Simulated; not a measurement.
# Al3Cu: how settings move the results

This session on Al3Cu sets out to sweep the SCF method.

Method: DFT r2SCAN, scalar-relativistic, plane waves, PAW.

3 further runs of the same task are left out: 2 that didn't finish, 1 set aside as unsound or not needed. Runs told in other sessions of the task aren't counted.

## Step 1: The system as given

It takes space group P4/mmm (No. 123, tetragonal). Conventional cell: a = 2.778 Å, b = 2.778 Å, c = 7.513 Å, α = 90.00°, β = 90.00°, γ = 90.00°. Around Al (site symmetry 4/mmm) lie 12 Al at 2.78 to 2.85 Å. Al (site symmetry 4mm) has 4 Cu at 2.60 Å and 8 Al at 2.78 to 2.85 Å in its first shell of neighbours. Cu (site symmetry 4/mmm) has 8 Al at 2.60 Å and 4 Cu at 2.78 Å in its first shell of neighbours.

Coordinates:

```
Al Cu
1.0
     2.77841    0.00000    0.00000
     0.00000    2.77841    0.00000
     0.00000    0.00000    7.51340
Al Cu
3 1
Direct
  0.00000 0.00000 0.50000
  0.50000 0.50000 0.22612
  0.50000 0.50000 0.77388
  0.00000 0.00000 0.00000
```

The structure comes from the Materials Project (structure only); it is used as listed.

## Step 2: The base run, which the others are set against

Input file input.yaml:

```yaml
crystal:
  lattice:
    - [2.7784054294, 0.0, 0.0]
    - [0.0, 2.7784054294, 0.0]
    - [0.0, 0.0, 7.51340341]
  atoms:
    - { symbol: Al, position: [0.0, 0.0, 0.5] }
    - { symbol: Al, position: [0.5, 0.5, 0.22611551] }
    - { symbol: Al, position: [0.5, 0.5, 0.77388449] }
    - { symbol: Cu, position: [0.0, 0.0, 0.0] }
basis:
  ecutwfc: 500
kpoints:
  mp_grid: { grid: [16, 16, 6] }
hamiltonian:
  xc: r2scan
scf:
  occupations: { method: gaussian, width: 0.1 }
output:
  forces: true
  stress: true
  eigenvalues: true
  populations: true
  write_density: true
  write_potential: true
  elf: true
  volumetric_format: npy
```

Its results, from an earlier run: -2063.2062 eV/atom at zero smearing, pressure 0.49 GPa, largest force 0.154 eV/Å, no gap on the mesh, in 9 SCF cycles and 39 s.

## Step 3: SCF method: broyden

Edit input.yaml of step 2 so:

```diff
@@ -18,2 +18,6 @@
   occupations: { method: gaussian, width: 0.1 }
+  mixing: { algorithm: broyden }
+  max_iter: 120
+  lower_state_search: "off"
+  initial_density: { chi_scale: 0, normalization: atom }
 output:
@@ -22,6 +26 @@
   eigenvalues: true
-  populations: true
-  write_density: true
-  write_potential: true
-  elf: true
-  volumetric_format: npy
```

Command:

```
dft run input.yaml --threads 1 --pin off --max-ram 2560MiB --backend cpu --events-out ev --progress --plain --runs-dir out
```

Output:

```text
Warning: RAYON_NUM_THREADS=1 ignored (pool sized by the plan → 1); use --threads N
Engine: dft, aarch64-unknown-linux-gnu
Pseudopotentials: kind: paw
Pseudopotential: Al, paw, valence charge 3, recommended cutoff 500 eV (meta_gga), Al.paw
Pseudopotential: Cu, paw, valence charge 19, recommended cutoff 500 eV (meta_gga), Cu.paw
Functional definition: r2SCAN
  parameter k0 = 0.174
  parameter k1 = 0.065
  parameter a1 = 4.9479
  exchange = r2scan_x(k0 = k0, k1 = k1, a1 = a1)
  correlation = r2scan_c
Crystal: 4 atoms, lattice volume = 58.000 Å³
Basis set: ecut = 500 eV, 1459 PW (Γ), exchange–correlation on 96×96×240 points (64 copies of the dense FFT grid, shifted against one another)
Bands: 18, of which v1, the nominal top of the filled ones, is band 14 counted from 1 (13 counted from 0)
Symmetry: 16 space group operations
Space group: P4/mmm (ITA 123), of the structure as read, at distance tolerance 3.9e-5 Å
k-points: 180 of 1536
Non-local potential: Al, projectors of the file, l = 0: 2, l = 1: 2, l = 2: 1
Non-local potential: Cu, projectors of the file, l = 0: 3, l = 1: 2, l = 2: 3, l = 3: 1
PAW form: soft (Blöchl's): semilocal exchange-correlation on the pseudo side does not see the compensation charge
PAW frozen core: Al, regenerated for the run's functional (the file was generated under x = pbe(κ = 0.804, μ = 0.2195149727645171), c = pbe(β = 0.06672455060314922))
PAW frozen core: Cu, regenerated for the run's functional (the file was generated under x = pbe(κ = 0.804, μ = 0.2195149727645171), c = pbe(β = 0.06672455060314922))
PAW one-centre angular grid: Al, 302 points (default); XC on 160 Gauss nodes
PAW one-centre angular grid: Cu, 590 points (default); XC on 160 Gauss nodes
Initial density: superposition of atomic densities (neutral atoms: chi_scale 0, normalization atom)
Initial wavefunctions: pseudopotential atomic-orbital guess
Functional: x = r2scan, c = r2scan; τ floored in thin density (d = 2e-4 eV/Å³)
SCF iter   1: F=-8233.313175 eV  HF=-8254.601282 eV  |F-HF|=2.13e1  |Δ(HF+E_count)|=         —  Δρ=2.11e-1  dr2=2.33e1  dr2_τ=7.55e-2  ethr=3.10e-3  ⟨swp⟩=6.1  Hψ=17919  notcnv=0
preconditioner: auto → Kerker (q_TF=auto, 2.416 Å⁻¹)  [metal: Δε(μ)=0.004 eV  Ē_g=6.786 eV  σ=0.100 eV  W_gap=0.02  n_scr=16 (ndim 8)  ℏωp=21.8 eV  f_vac=0.000  D(μ)=1.67/eV (n_scr^D=8)]
SCF iter   2: F=-8239.291879 eV  HF=-8256.547489 eV  |F-HF|=1.73e1  |Δ(HF+E_count)|=    1.95e0  Δρ=1.81e-1  dr2=1.07e1  dr2_τ=7.81e-2  ethr=3.10e-3  ⟨swp⟩=3.5  Hψ=11076  notcnv=0  defer=43  κ⁻¹=1.0e0(r=1)
SCF iter   3: F=-8252.612828 eV  HF=-8252.836964 eV  |F-HF|=2.24e-1  |Δ(HF+E_count)|=    3.71e0  Δρ=2.43e-2  dr2=3.32e-1  dr2_τ=6.97e-3  ethr=3.10e-3  ⟨swp⟩=3.1  Hψ=10584  notcnv=0  defer=51  κ⁻¹=3.0e-3(r=2)
SCF iter   4: F=-8252.810597 eV  HF=-8252.825120 eV  |F-HF|=1.45e-2  |Δ(HF+E_count)|=   1.18e-2  Δρ=1.35e-2  dr2=8.07e-2  dr2_τ=7.49e-4  ethr=1.19e-3  ⟨swp⟩=2.5  Hψ=7088  notcnv=0  defer=50  κ⁻¹=3.1e-4(r=3)
SCF iter   5: F=-8252.757076 eV  HF=-8252.842445 eV  |F-HF|=8.54e-2  |Δ(HF+E_count)|=   1.73e-2  Δρ=1.35e-2  dr2=8.87e-2  dr2_τ=5.19e-4  ethr=2.88e-4  ⟨swp⟩=2.0  Hψ=7039  notcnv=0  defer=50  κ⁻¹=4.1e-5(r=4)
SCF iter   6: F=-8252.827000 eV  HF=-8252.826264 eV  |F-HF|=7.35e-4  |Δ(HF+E_count)|=   1.62e-2  Δρ=1.28e-3  dr2=1.06e-3  dr2_τ=2.93e-5  ethr=2.88e-4  ⟨swp⟩=2.4  Hψ=5709  notcnv=0  defer=50  κ⁻¹=3.0e-6(r=5)
SCF iter   7: F=-8252.816962 eV  HF=-8252.830812 eV  |F-HF|=1.38e-2  |Δ(HF+E_count)|=   4.55e-3  Δρ=6.32e-3  dr2=1.68e-2  dr2_τ=6.08e-5  ethr=3.79e-6  ⟨swp⟩=2.1  Hψ=7442  notcnv=0  defer=50  κ⁻¹=6.4e-8(r=6)
SCF iter   8: F=-8252.828989 eV  HF=-8252.829029 eV  |F-HF|=3.95e-5  |Δ(HF+E_count)|=   1.78e-3  Δρ=3.44e-4  dr2=4.66e-5  dr2_τ=6.45e-7  ethr=3.79e-6  ⟨swp⟩=2.0  Hψ=6926  notcnv=0  defer=50  κ⁻¹=2.9e-8(r=7)
SCF iter   9: F=-8252.829018 eV  HF=-8252.829016 eV  |F-HF|=1.37e-6  |Δ(HF+E_count)|=   1.24e-5  Δρ=1.66e-4  dr2=1.10e-5  dr2_τ=2.99e-8  ethr=1.66e-7  ⟨swp⟩=2.1  Hψ=4468  notcnv=0  defer=50  κ⁻¹=1.0e-8(r=8)
SCF iter  10: F=-8252.829023 eV  HF=-8252.829023 eV  |F-HF|=3.48e-7  |Δ(HF+E_count)|=   7.05e-6  Δρ=2.09e-5  dr2=4.97e-7  dr2_τ=1.53e-8  ethr=3.92e-8  ⟨swp⟩=2.0  Hψ=4841  notcnv=0  defer=50  κ⁻¹=3.8e-9(r=8)
SCF iter  11: F=-8252.829023 eV  HF=-8252.829023 eV  |F-HF|=2.30e-7  |Δ(HF+E_count)|=   4.94e-8  Δρ=3.13e-5  dr2=2.95e-7  dr2_τ=6.79e-9  ethr=3.57e-10  ⟨swp⟩=6.2  Hψ=15548  notcnv=0  κ⁻¹=2.2e-8(r=8)
SCF iter  12: F=-8252.829023 eV  HF=-8252.829023 eV  |F-HF|=4.13e-8  |Δ(HF+E_count)|=  5.66e-10  Δρ=1.01e-5  dr2=4.47e-8  dr2_τ=2.75e-10  ethr=3.57e-10  ⟨swp⟩=2.8  Hψ=12229  notcnv=0
SCF 1 converged in 12 iterations: F = -8252.829023 eV  dr2 = 4.47e-8
SCF converged after 12 iterations
Stability not checked: this state was not tested for a lower state beside it, because the mixer in use, unlike msr1, does not test its closes by its own steps (another_mixer; see scf.mixing.algorithm and scf.lower_state_search)
Free energy (F): -8252.829023 eV
Harris-Foulkes:  -8252.829023 eV  (|F-HF|=4.13e-8)
Internal energy: -8252.820473 eV  (E = F + TS)
E sigma→0 (E₀):  -8252.824748 eV
Entropy (-TS):   -0.008551 eV (-2.138 meV/atom)
Fermi energy:    10.405530 eV
--- Per-component energies (eV) ---
  E_band       = -473.238736
  E_kinetic    = 371.183986
  E_local      = -7472.412466  (includes V_loc(G=0)·N_el)
  E_nonlocal   = 420.557222
  E_hartree    = 3455.633896
  E_xc         = -195.598463
  E_vxc        = -221.002450  (∫ρ·V_xc dr)
  E_paw        = -3094.551481  (= ΣΔE_a)
  E_vpaw       = -495.916544  (= ΣTr[D̂ρ^β])
  E_aug_tail   = 0.000145  (compensation charges beyond the density's cutoff)
  E_vtau       = 13.108008  (kinetic-family band-sum trace: ∫τ·v_τ [+ j·A + Jᵃ·Aᵃ] dr)
  E_ewald      = -1737.151879
  E_core_change = -0.481432  (= ΣΔE_core)
  E_smearing   = -0.008551  (= −TS)
  E_closure    = -0.000000  (closes the sum)
  Σ components = -8252.829023   (vs F -8252.829023, Δ=0.00e0)
--- Forces (eV/Å), atoms counted from 1 ---
  atom   1  Al     0.00000000     0.00000000     0.00000000
  atom   2  Al     0.00000000     0.00000000    -0.15443574
  atom   3  Al     0.00000000     0.00000000     0.15443574
  atom   4  Cu     0.00000000     0.00000000     0.00000000
  max |Σ_I F_I| component: 8.67e-19 eV/Å
--- Stress (GPa, compression-positive) ---
        0.074827       0.000000       0.000000
        0.000000       0.074827       0.000000
        0.000000       0.000000       1.329939
  P = ⅓ Tr σ = 0.4932 GPa (4.932 kbar)
--- Band table (eV; the first three rows and the last of 180) ---
  k-point 0: bands = ["-107.1069", "-62.9600", "-62.8822", "-62.8822", "-1.5704", "1.0200", "1.4103", "5.7733", "5.8475", "6.7109", "6.7109", "7.1057", "8.5449", "11.1723", "16.9122", "17.4199", "17.4199", "18.6609"]
  k-point 1: bands = ["-107.1069", "-62.9600", "-62.8822", "-62.8822", "-1.4939", "0.3662", "2.1951", "5.7606", "5.7733", "6.7108", "6.7108", "7.1057", "7.8779", "12.0513", "16.9104", "17.4931", "17.4931", "18.6335"]
  k-point 2: bands = ["-107.1069", "-62.9600", "-62.8822", "-62.8822", "-1.2684", "-0.3040", "3.2452", "5.3433", "5.7734", "6.7108", "6.7108", "7.0250", "7.1057", "13.6827", "16.9067", "17.7079", "17.7079", "17.9967"]
  k-point 179: bands = ["-107.1042", "-62.9563", "-62.9019", "-62.9019", "4.8736", "5.5680", "5.5680", "6.4188", "7.4813", "8.4382", "8.4382", "8.4766", "8.4766", "9.7135", "9.7692", "10.9737", "12.3673", "13.8136"]
```

It took 46 s on 1 thread of Arm Neoverse V1, shared host; peak memory 0.59 GiB.

This run gives -2063.2062 eV/atom at zero smearing, pressure 0.49 GPa, largest force 0.154 eV/Å and no gap on the mesh.

## Step 4: SCF method: msr1

Edit input.yaml of step 3 so:

```diff
@@ -18,3 +18,3 @@
   occupations: { method: gaussian, width: 0.1 }
-  mixing: { algorithm: broyden }
+  mixing: { algorithm: msr1 }
   max_iter: 120
```

Command:

```
dft run input.yaml --threads 1 --pin off --max-ram 2560MiB --backend cpu --events-out ev --progress --plain --runs-dir out
```

Output:

```text
Warning: RAYON_NUM_THREADS=1 ignored (pool sized by the plan → 1); use --threads N
[... 10 set-up lines as earlier in the session ...]
Crystal: 4 atoms, lattice volume = 58.000 Å³
Basis set: ecut = 500 eV, 1459 PW (Γ), exchange–correlation on 96×96×240 points (64 copies of the dense FFT grid, shifted against one another)
Bands: 18, of which v1, the nominal top of the filled ones, is band 14 counted from 1 (13 counted from 0)
[... 2 set-up lines as earlier in the session ...]
k-points: 180 of 1536
[... 10 set-up lines as earlier in the session ...]
SCF iter   1: F=-8233.313175 eV  HF=-8254.601282 eV  |F-HF|=2.13e1  |Δ(HF+E_count)|=         —  Δρ=2.11e-1  dr2=2.33e1  dr2_τ=7.55e-2  ethr=3.10e-3  ⟨swp⟩=6.1  Hψ=17919  notcnv=0
preconditioner: auto → Kerker (q_TF=auto, 2.416 Å⁻¹)  [metal: Δε(μ)=0.004 eV  Ē_g=6.786 eV  σ=0.100 eV  W_gap=0.02  n_scr=16 (ndim 8)  ℏωp=21.8 eV  f_vac=0.000  D(μ)=1.67/eV (n_scr^D=8)]
SCF iter   2: F=-8239.291879 eV  HF=-8256.547489 eV  |F-HF|=1.73e1  |Δ(HF+E_count)|=    1.95e0  Δρ=1.81e-1  dr2=1.07e1  dr2_τ=7.81e-2  ethr=3.10e-3  ⟨swp⟩=3.5  Hψ=11076  notcnv=0  defer=43
SCF iter   3: F=-8252.703348 eV  HF=-8252.843488 eV  |F-HF|=1.40e-1  |Δ(HF+E_count)|=    3.70e0  Δρ=2.47e-2  dr2=2.15e-1  dr2_τ=2.45e-3  ethr=3.10e-3  ⟨swp⟩=3.0  Hψ=10416  notcnv=0  defer=51
SCF iter   4: F=-8252.772920 eV  HF=-8252.838947 eV  |F-HF|=6.60e-2  |Δ(HF+E_count)|=   4.54e-3  Δρ=1.41e-2  dr2=1.25e-1  dr2_τ=1.27e-3  ethr=7.68e-4  ⟨swp⟩=2.0  Hψ=7504  notcnv=0  defer=50
SCF iter   5: F=-8252.748062 eV  HF=-8252.843371 eV  |F-HF|=9.53e-2  |Δ(HF+E_count)|=   4.42e-3  Δρ=1.42e-2  dr2=1.05e-1  dr2_τ=4.47e-4  ethr=4.48e-4  ⟨swp⟩=2.0  Hψ=6820  notcnv=0  defer=50
SCF iter   6: F=-8252.795747 eV  HF=-8252.834217 eV  |F-HF|=3.85e-2  |Δ(HF+E_count)|=   9.15e-3  Δρ=8.45e-3  dr2=4.04e-2  dr2_τ=2.00e-4  ethr=3.76e-4  ⟨swp⟩=1.0  Hψ=4505  notcnv=0  defer=50
SCF iter   7: F=-8252.818504 eV  HF=-8252.830626 eV  |F-HF|=1.21e-2  |Δ(HF+E_count)|=   3.59e-3  Δρ=4.53e-3  dr2=1.27e-2  dr2_τ=4.72e-5  ethr=1.44e-4  ⟨swp⟩=1.0  Hψ=3914  notcnv=0  defer=50
SCF iter   8: F=-8252.828881 eV  HF=-8252.829037 eV  |F-HF|=1.56e-4  |Δ(HF+E_count)|=   1.59e-3  Δρ=4.45e-4  dr2=1.66e-4  dr2_τ=5.38e-7  ethr=4.53e-5  ⟨swp⟩=1.8  Hψ=4708  notcnv=0  defer=50
SCF iter   9: F=-8252.829022 eV  HF=-8252.829026 eV  |F-HF|=3.28e-6  |Δ(HF+E_count)|=   1.11e-5  Δρ=6.42e-5  dr2=4.14e-6  dr2_τ=1.94e-8  ethr=5.92e-7  ⟨swp⟩=1.6  Hψ=5041  notcnv=0  defer=50
SCF iter  10: F=-8252.829023 eV  HF=-8252.829023 eV  |F-HF|=3.75e-8  |Δ(HF+E_count)|=   2.24e-6  Δρ=1.15e-5  dr2=7.85e-8  dr2_τ=1.07e-9  ethr=3.57e-10  ⟨swp⟩=4.8  Hψ=15747  notcnv=0
SCF iter  11: F=-8252.829023 eV  HF=-8252.829023 eV  |F-HF|=5.18e-10  |Δ(HF+E_count)|=   8.07e-9  Δρ=2.73e-6  dr2=3.33e-9  dr2_τ=4.61e-11  ethr=2.80e-10  ⟨swp⟩=2.1  Hψ=11321  notcnv=0
SCF 1 converged in 11 iterations: F = -8252.829023 eV  dr2 = 3.33e-9
SCF converged after 11 iterations
Free energy (F): -8252.829023 eV
Harris-Foulkes:  -8252.829023 eV  (|F-HF|=5.18e-10)
Internal energy: -8252.820473 eV  (E = F + TS)
E sigma→0 (E₀):  -8252.824748 eV
Entropy (-TS):   -0.008551 eV (-2.138 meV/atom)
Fermi energy:    10.405532 eV
--- Per-component energies (eV) ---
  E_band       = -473.236155
  E_kinetic    = 371.184092
  E_local      = -7472.392639  (includes V_loc(G=0)·N_el)
  E_nonlocal   = 420.554717
  E_hartree    = 3455.615869
  E_xc         = -195.598793
  E_vxc        = -221.002903  (∫ρ·V_xc dr)
  E_paw        = -3094.550552  (= ΣΔE_a)
  E_vpaw       = -495.917284  (= ΣTr[D̂ρ^β])
  E_aug_tail   = 0.000145  (compensation charges beyond the density's cutoff)
  E_vtau       = 13.108026  (kinetic-family band-sum trace: ∫τ·v_τ [+ j·A + Jᵃ·Aᵃ] dr)
  E_ewald      = -1737.151879
  E_core_change = -0.481432  (= ΣΔE_core)
  E_smearing   = -0.008551  (= −TS)
  E_closure    = 0.000000  (closes the sum)
  Σ components = -8252.829023   (vs F -8252.829023, Δ=0.00e0)
--- Forces (eV/Å), atoms counted from 1 ---
  atom   1  Al    -0.00000000     0.00000000     0.00000000
  atom   2  Al     0.00000000     0.00000000    -0.15441290
  atom   3  Al     0.00000000     0.00000000     0.15441290
  atom   4  Cu    -0.00000000     0.00000000     0.00000000
  max |Σ_I F_I| component: 2.78e-17 eV/Å
--- Stress (GPa, compression-positive) ---
        0.074217       0.000000       0.000000
        0.000000       0.074217       0.000000
        0.000000       0.000000       1.329170
  P = ⅓ Tr σ = 0.4925 GPa (4.925 kbar)
--- Band table (eV; the first three rows and the last of 180) ---
  k-point 0: bands = ["-107.1067", "-62.9598", "-62.8821", "-62.8821", "-1.5704", "1.0200", "1.4103", "5.7734", "5.8477", "6.7110", "6.7110", "7.1058", "8.5449", "11.1723", "16.9122", "17.4199", "17.4199", "18.6609"]
  k-point 1: bands = ["-107.1067", "-62.9598", "-62.8821", "-62.8821", "-1.4939", "0.3661", "2.1951", "5.7607", "5.7734", "6.7110", "6.7110", "7.1058", "7.8780", "12.0514", "16.9104", "17.4931", "17.4931", "18.6335"]
  k-point 2: bands = ["-107.1067", "-62.9598", "-62.8821", "-62.8821", "-1.2684", "-0.3041", "3.2452", "5.3434", "5.7735", "6.7109", "6.7109", "7.0251", "7.1058", "13.6827", "16.9067", "17.7079", "17.7079", "17.9967"]
  k-point 179: bands = ["-107.1040", "-62.9561", "-62.9017", "-62.9017", "4.8737", "5.5681", "5.5681", "6.4190", "7.4814", "8.4382", "8.4382", "8.4766", "8.4766", "9.7135", "9.7692", "10.9737", "12.3673", "13.8136"]
```

It took 42 s on 1 thread of Arm Neoverse V1, shared host; peak memory 0.59 GiB.

This run gives -2063.2062 eV/atom at zero smearing, pressure 0.49 GPa, largest force 0.154 eV/Å and no gap on the mesh.

## Step 5: SCF method set to direct-min

Edit input.yaml of step 4 so:

```diff
@@ -18,6 +18,3 @@
   occupations: { method: gaussian, width: 0.1 }
-  mixing: { algorithm: msr1 }
-  max_iter: 120
-  lower_state_search: "off"
-  initial_density: { chi_scale: 0, normalization: atom }
+  algorithm: direct_min
 output:
```

Command:

```
dft run input.yaml --threads 1 --pin off --max-ram 2560MiB --backend cpu --events-out ev --progress --plain --runs-dir out
```

Output:

```text
Warning: RAYON_NUM_THREADS=1 ignored (pool sized by the plan → 1); use --threads N
[... 10 set-up lines as earlier in the session ...]
Crystal: 4 atoms, lattice volume = 58.000 Å³
Basis set: ecut = 500 eV, 1459 PW (Γ), exchange–correlation on 96×96×240 points (64 copies of the dense FFT grid, shifted against one another)
Bands: 18, of which v1, the nominal top of the filled ones, is band 14 counted from 1 (13 counted from 0)
[... 2 set-up lines as earlier in the session ...]
k-points: 180 of 1536
[... 7 set-up lines as earlier in the session ...]
Initial density: superposition of atomic densities (neutral atoms: chi_scale 0, normalization atom), corrected by the library's trained network
[... 2 set-up lines as earlier in the session ...]
SCF iter   1: F=—  HF=-8252.838069 eV  |F-HF|=—  |Δ(HF+E_count)|=         —  Δρ=2.20e-2  dr2=2.87e-1  dr2_τ=1.60e-2  ethr=1.77e-3  ⟨swp⟩=10.4  Hψ=17658  notcnv=0
preconditioner: auto → Kerker (q_TF=auto, 2.416 Å⁻¹)  [metal: Δε(μ)=0.025 eV  Ē_g=7.911 eV  σ=0.100 eV  W_gap=0.14  n_scr=16 (ndim 8)  ℏωp=21.8 eV  f_vac=0.000  D(μ)=1.58/eV (n_scr^D=4)]
SCF iter   2: F=—  HF=-8252.843321 eV  |F-HF|=—  |Δ(HF+E_count)|=   5.25e-3  Δρ=1.03e-2  dr2=5.07e-2  dr2_τ=4.12e-4  ethr=1.02e-3  ⟨swp⟩=3.9  Hψ=7632  notcnv=0  defer=4
iter 3 solved again at ethr=3.23e-6 eV; its pass at ethr=1.81e-4 eV (dr2=9.04e-4 eV) is discarded
SCF iter   3: F=—  HF=-8252.829247 eV  |F-HF|=—  |Δ(HF+E_count)|=   1.41e-2  Δρ=7.08e-4  dr2=1.35e-3  dr2_τ=6.90e-6  ethr=3.23e-6  ⟨swp⟩=4.4  Hψ=16214  notcnv=0  defer=16
eigensolver tolerance schedule calibrated: the retry pair's looser diagonalisation under-reported the residual by θ = 0.33 (0.19/decade); ethr = c·dr2/N_el runs at the constant in force after the calibration composes with the one it found (an armed cap, an earlier calibration), c = 2.8e-2
SCF iter   4: F=—  HF=-8252.829021 eV  |F-HF|=—  |Δ(HF+E_count)|=   2.25e-4  Δρ=2.01e-5  dr2=5.76e-7  dr2_τ=2.37e-8  ethr=1.36e-6  ⟨swp⟩=2.1  Hψ=5853  notcnv=0  defer=11
SCF iter   5: F=—  HF=-8252.829024 eV  |F-HF|=—  |Δ(HF+E_count)|=   2.20e-6  Δρ=4.67e-5  dr2=7.38e-7  dr2_τ=3.50e-9  ethr=5.80e-10  ⟨swp⟩=5.4  Hψ=12493  notcnv=0  defer=3
SCF iter   6: F=—  HF=-8252.829023 eV  |F-HF|=—  |Δ(HF+E_count)|=   1.65e-7  Δρ=1.18e-5  dr2=4.02e-8  dr2_τ=5.14e-10  ethr=5.80e-10  ⟨swp⟩=4.1  Hψ=8156  notcnv=0  defer=2
SCF iter   7: F=-8252.829023 eV  HF=-8252.829023 eV  |F-HF|=1.05e-9  |Δ(HF+E_count)|=   1.18e-8  Δρ=9.27e-7  dr2=6.96e-10  dr2_τ=1.05e-11  ethr=4.05e-11  ⟨swp⟩=3.7  Hψ=7821  notcnv=0  defer=2
the search or the solves at the SCF's close seem to have found levels that the self-consistency loop had missed (the run counts 1). By its estimate they hold under 1e-12 electrons; where the run keeps them, the occupations were computed again with them
SCF 1 converged in 7 iterations: F = -8252.829023 eV  dr2 = 6.96e-10
  Residual-converged pass: ⟨swp⟩=2.6  Hψ=5973  notcnv=0  max |occ|·‖R‖ = 6.6e-6 eV (tolerance 6.7e-6 eV)  dr2=7.45e-10  dr2_τ=1.01e-11  dr2_onsite=8.17e-10  max |Δocc| = 2.6e-10
SCF converged after 7 iterations
Stability not checked: this state was not tested for a lower state beside it, because a direct minimisation reached the state, and no test of it is asked (direct_minimisation; see scf.lower_state_search)
Free energy (F): -8252.829023 eV
Harris-Foulkes:  -8252.829023 eV  (|F-HF|=1.05e-9)
Internal energy: -8252.820473 eV  (E = F + TS)
E sigma→0 (E₀):  -8252.824748 eV
Entropy (-TS):   -0.008551 eV (-2.138 meV/atom)
Fermi energy:    10.405530 eV
--- Per-component energies (eV) ---
  E_band       = -473.236106
  E_kinetic    = 371.184062
  E_local      = -7472.392927  (includes V_loc(G=0)·N_el)
  E_nonlocal   = 420.554835
  E_hartree    = 3455.616113
  E_xc         = -195.598777
  E_vxc        = -221.002872  (∫ρ·V_xc dr)
  E_paw        = -3094.550612  (= ΣΔE_a)
  E_vpaw       = -495.918820  (= ΣTr[D̂ρ^β])
  E_aug_tail   = 0.000145  (compensation charges beyond the density's cutoff)
  E_vtau       = 13.108020  (kinetic-family band-sum trace: ∫τ·v_τ [+ j·A + Jᵃ·Aᵃ] dr)
  E_ewald      = -1737.151879
  E_core_change = -0.481432  (= ΣΔE_core)
  E_smearing   = -0.008551  (= −TS)
  E_closure    = 0.000000  (closes the sum)
  Σ components = -8252.829023   (vs F -8252.829023, Δ=0.00e0)
--- Forces (eV/Å), atoms counted from 1 ---
  atom   1  Al    -0.00000000     0.00000000     0.00000000
  atom   2  Al    -0.00000000     0.00000000    -0.15442167
  atom   3  Al    -0.00000000     0.00000000     0.15442167
  atom   4  Cu    -0.00000000    -0.00000000     0.00000000
  max |Σ_I F_I| component: 4.88e-19 eV/Å
--- Stress (GPa, compression-positive) ---
        0.074194       0.000000       0.000000
        0.000000       0.074194       0.000000
        0.000000       0.000000       1.329185
  P = ⅓ Tr σ = 0.4925 GPa (4.925 kbar)
--- Band table (eV; the first three rows and the last of 180) ---
  k-point 0: bands = ["-107.1067", "-62.9598", "-62.8821", "-62.8821", "-1.5704", "1.0200", "1.4103", "5.7734", "5.8477", "6.7110", "6.7110", "7.1058", "8.5449", "11.1723", "16.9122", "17.4199", "17.4199", "18.6609"]
  k-point 1: bands = ["-107.1067", "-62.9598", "-62.8821", "-62.8821", "-1.4939", "0.3661", "2.1951", "5.7607", "5.7734", "6.7110", "6.7110", "7.1058", "7.8780", "12.0514", "16.9104", "17.4931", "17.4931", "18.6334"]
  k-point 2: bands = ["-107.1067", "-62.9598", "-62.8821", "-62.8821", "-1.2684", "-0.3041", "3.2452", "5.3434", "5.7735", "6.7109", "6.7109", "7.0251", "7.1058", "13.6827", "16.9067", "17.7079", "17.7079", "17.9967"]
  k-point 179: bands = ["-107.1040", "-62.9561", "-62.9017", "-62.9017", "4.8737", "5.5681", "5.5681", "6.4190", "7.4814", "8.4382", "8.4382", "8.4766", "8.4766", "9.7135", "9.7692", "10.9737", "12.3673", "13.8136"]
```

Wall time 2.2 min (1 thread of Arm Neoverse V1, shared host); peak memory 0.83 GiB.

This run gives -2063.2062 eV/atom at zero smearing, pressure 0.49 GPa, largest force 0.154 eV/Å and no gap on the mesh.

[end of part 1 of 2]
